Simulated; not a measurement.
# Ga2SiH+ (triplet): one geometry, many settings

Aim: run Ga2SiH+ (triplet) at one geometry under a spread of methods and options, and see what each costs and gives.

Method: the settings change from run to run; program: unnamed code, Gaussian basis.

27 further runs of the same task are left out: 2 for a known fault of the program, 13 that didn't finish, 12 set aside as unsound or not needed. Runs told in other sessions of the task aren't counted.

### 1 What is computed

The geometry is a PBE0/def2-TZVP stationary point (not a proven minimum) of the parent state, kept for this charge and spin. No spin-orbit coupling is included. The filled d shell of Ga may be among the frozen orbitals whatever the setting's name suggests.

4 atoms, charge 1, spin multiplicity 3.

Atoms are counted from 1 here; the program's logs count them from 0.

Bond lengths: Ga1–Si2 2.533 Å, Si2–Ga3 2.533 Å, Si2–H4 1.526 Å. Angles: Ga1–Si2–Ga3 167.3°, Ga1–Si2–H4 96.3°, Ga3–Si2–H4 96.4°.

### 2 HF (UHF)/cc-pVDZ

The input, in.yaml:

```yaml
crystal:
  periodic: [false, false, false]
  atoms:
    - {symbol: Ga, position_ang: [-0.000002, -0.521534, 2.517171]}
    - {symbol: Si, position_ang: [-0.000013, -0.241379, -0.000032]}
    - {symbol: Ga, position_ang: [-0.000002, -0.521533, -2.517195]}
    - {symbol: H, position_ang: [0.000016, 1.284446, 0.000056]}
basis:
  gaussian: {orbitals: cc-pVDZ}
total_charge: 1
magnetization: {spin_polarized: true, initial_magnetization: 2}
hamiltonian: {xc: hf}
accuracy: high
output: {orbitals: {seedname: orbitals}}
```

Started as:

```sh
$ dft run in.yaml --threads 1 --pin off --events-out ev --progress --plain --max-ram 2393MiB
```

The program printed:

```text
Functional definition: HF
  name "HF"
  cite "Fock, Z. Phys. 61, 126 (1930) doi:10.1007/BF01340294"
  parent pbe
  exchange = exact_x
  correlation = 0
1590 factors; integrals over basis functions are off by at most 4.4e-9 eV
mean field evaluation 1: about -112536.5242 eV, gradient 1.1e1 eV
mean field evaluation 2: about -112536.5365 eV, gradient 1.1e1 eV
mean field evaluation 4: about -112538.0198 eV, gradient 1.5e0 eV
mean field evaluation 8: about -112538.1012 eV, gradient 1.5e-2 eV
mean field evaluation 16: about -112537.1112 eV, gradient 4.3e0 eV
mean field evaluation 32: about -112537.1043 eV, gradient 4.4e0 eV
mean field -112538.10125192 eV, -4135.6989399434 hartree, gradient 2.1e-8 eV, S^2 2.103625; 0 other end points of the search recorded, 0 dependent functions left out
reference -112538.10125192 eV, -4135.6989399434 hartree; 39, 37 occupied and 38, 40 virtual orbitals, 1590 factors
Total energy: -112538.10125192 eV, -4135.6989399434 hartree
```

It took 7 s on 1 thread of Intel Xeon at 2.60GHz, shared host; peak memory 0.34 GiB.

From the report: ⟨S²⟩ of the determinant 2.104 (pure triplet: 2.00).

### 3 CCSD on UHF/cc-pVDZ

Edit in.yaml of step 2 so:

```diff
@@ -11,4 +11,4 @@
 magnetization: {spin_polarized: true, initial_magnetization: 2}
-hamiltonian: {xc: hf}
+correlation: {method: ccsd, electrons: outside_noble_gas, diis_vectors: 2}
 accuracy: high
-output: {orbitals: {seedname: orbitals}}
+scf: {omitted_lower_state_checks: [cluster_reference]}
```

Launched as before.

The program printed, shortened:

```text
Functional definition: HF
  name "HF"
  cite "Fock, Z. Phys. 61, 126 (1930) doi:10.1007/BF01340294"
  parent pbe
[...]
1590 factors; integrals over basis functions are off by at most 4.4e-9 eV
[...]
mean field -112538.10125192 eV, -4135.6989399434 hartree, gradient 2.1e-8 eV, S^2 2.103625; 3 other end points of the search recorded, 0 dependent functions left out
33 core orbitals not correlated: weight in the atoms' cores, before any rotation towards them, 0.999 or more for the frozen orbitals, at most 0.001 for the correlated occupied ones
reference -112538.10125192 eV, -4135.6989399434 hartree; 6, 4 occupied and 38, 40 virtual orbitals, 1590 factors
second order -3.93281490 eV of doubles, -0.00000000 eV of singles
cycle   1  -4.69904933 eV  change   -7.7e-1 eV  update   9.9e-2
[...]
cycle  35  -5.13133480 eV  change  -4.4e-11 eV  update  7.2e-10
Total energy: -112543.23258672 eV, -4135.8875130192 hartree
Checks for a lower state left out: cluster_reference
```

Wall time 10 s (1 thread of Intel Xeon at 2.60GHz, shared host); peak memory 0.34 GiB.

From the report: ⟨S²⟩ of the determinant 2.104 (pure triplet: 2.00); correlation -5.1313 eV; T1 0.032; largest double amplitude 0.07.

### 4 BCCD(T) on ROHF/cc-pVDZ

Edit in.yaml of step 3 so:

```diff
@@ -10,5 +10,4 @@
 total_charge: 1
-magnetization: {spin_polarized: true, initial_magnetization: 2}
-correlation: {method: ccsd, electrons: outside_noble_gas, diis_vectors: 2}
+magnetization: {spin_polarized: false, initial_magnetization: 2}
+correlation: {method: bccd_t, electrons: outside_noble_gas}
 accuracy: high
-scf: {omitted_lower_state_checks: [cluster_reference]}
```

Same command.

The program printed, shortened:

```text
Functional definition: HF
  name "HF"
  cite "Fock, Z. Phys. 61, 126 (1930) doi:10.1007/BF01340294"
  parent pbe
[...]
1590 factors; integrals over basis functions are off by at most 4.4e-9 eV
[...]
mean field -112537.80450249 eV, -4135.6880346030 hartree, gradient 1.3e-8 eV, S^2 2.000000; 10 other end points of the search recorded, 0 dependent functions left out
determinant -112537.80450249 eV, -4135.6880346030 hartree, with singles and doubles -112543.22148135 eV, -4135.8871049041 hartree
determinant -112535.61342217 eV, -4135.6075138864 hartree, with singles and doubles -112541.21076997 eV, -4135.8132126241 hartree
determinant -112535.29607926 eV, -4135.5958517496 hartree, with singles and doubles -112540.90990311 eV, -4135.8021559706 hartree
determinant -112535.16707402 eV, -4135.5911108944 hartree, with singles and doubles -112540.77367533 eV, -4135.7971496922 hartree
[...]
determinant -112534.78102789 eV, -4135.5769239607 hartree, with singles and doubles -112540.51796572 eV, -4135.7877525373 hartree
determinant -112534.77131220 eV, -4135.5765669156 hartree, with singles and doubles -112540.61390007 eV, -4135.7912780598 hartree
determinant -112534.65773566 eV, -4135.5723930549 hartree, with singles and doubles -112540.50288544 eV, -4135.7871983474 hartree
33 core orbitals not correlated: weight in the atoms' cores, before any rotation towards them, 0.999 or more for the frozen orbitals, at most 0.001 for the correlated occupied ones
reference -112537.80450249 eV, -4135.6880346030 hartree; 6, 4 occupied and 38, 40 virtual orbitals, 1590 factors
second order -4.20628145 eV of doubles, -0.11390511 eV of singles
cycle   1  -5.41804340 eV  change   -1.1e-3 eV  update   6.4e-3
[...]
cycle  24  -5.41201746 eV  change   1.9e-10 eV  update  9.8e-10
perturbative correction -0.21592314 eV, -0.0079350289 hartree
Total energy: -112543.43244309 eV, -4135.8948576051 hartree
```

Wall time 33 s (1 thread of Intel Xeon at 2.60GHz, shared host); peak memory 0.37 GiB.

From the report: correlation -5.6279 eV; largest double amplitude 0.07.

### 5 The runs in one table

Where basis and cores are those of an earlier UCCSDT(Q)/cc-pVDZ run (-112543.4975 eV), and the records show the same count of frozen orbitals and kind of state, the miss against it is given; a blank cell means that this couldn't be shown.

| level | correlated | functions | energy (eV) | from UCCSDT(Q) (meV) | time |
| --- | --- | --- | --- | --- | --- |
| HF (UHF)/cc-pVDZ |  | 77 | -112538.1013 | 5396.3 | 7 s |
| CCSD on UHF/cc-pVDZ | outside noble gas | 77 | -112543.2326 | 265.0 | 10 s |
| BCCD(T) on ROHF/cc-pVDZ | outside noble gas | 77 | -112543.4324 | 65.1 | 33 s |

### 6 What came out

```
quantity                          value
    runs                              3
quickest          HF (UHF)/cc-pVDZ, 7 s
 slowest  BCCD(T) on ROHF/cc-pVDZ, 33 s
```

**Reading.** Total energies in different bases, with other cores or another treatment of relativity can't be set against each other. «valence» and «outside noble gas» are the program's key words; the logs give how many orbitals each freezes, and for Ga to Kr the 3d shell needn't follow the word's plain sense. BCCD(T) on ROHF/cc-pVDZ took 5 times as long as HF (UHF)/cc-pVDZ; the jobs differ in more than the method. Among the correlated runs with a miss given, it spans +65 to +265 meV. Hartree-Fock, CASSCF and CASCI lack dynamic correlation by design.
